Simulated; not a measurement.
# C in [He] 2s2 2p2: an all-electron calculation

What are the levels of neutral carbon, how large are its shells, and how does its energy divide?

The numbers are computed with a radial shooting solver on a logarithmic mesh, Libxc functionals (Dirac Kohn-Sham, LDA (Slater exchange, Perdew-Wang correlation), spin-unpolarised, spherical densities, finite nucleus; open shells are shared between the two j in proportion to 2j + 1), except any that are marked as measured or tabulated.

## (1) Starting point

- element: carbon (Z = 6)
- charge: 0
- electrons: 6
- configuration: [He] 2s2 2p2
- nuclear rms radius: 2.4702 fm

Outer shells as boxes (Hund's rule):

C
```
[He] core
2s [↑↓]
2p [↑ ][↑ ][  ]
```

## (2) Self-consistent calculation

Input:

```text
Z 6
configuration [He] 2s2 2p2
relativity Dirac
functional lda,pw
spin unpolarised
j_filling average
nucleus finite rms 2.4702 fm
c 137.035999084
```

Run with:

```console
> python run_ks.py task.json out
```

All runs below come from this command, one after another.

Q: Predict the outcome of this run.

**Answer**, as computed:

```
                        quantity                   value
                    total energy       -37.44059 hartree
exchange-correlation share of it                 12.63 %
                            −T/E                  0.9946
          highest occupied level        2p3/2, -5.413 eV
    most extended occupied level  2p3/2, <r> = 1.79 bohr
 radius at density 0.001 e/bohr³               3.69 bohr
    maxima of the radial density                       2
         ionisation energy, NIST        11.260 (exp.) eV
```

What this shows: The radial density shows 2 maxima for 2 occupied principal shells. Minus the highest eigenvalue, 5.413 eV, is 48 % of the tabulated ionisation energy (11.260 eV); the potential of a semilocal functional falls off too fast, so its top eigenvalue is too shallow. Spin polarisation and multiplet splitting are left out.

**Sources of the measured values.**

NIST reports: ionisation energy of C 11.2603 eV.

The run behind this took 0.06 s of wall time on one thread (processor not recorded).
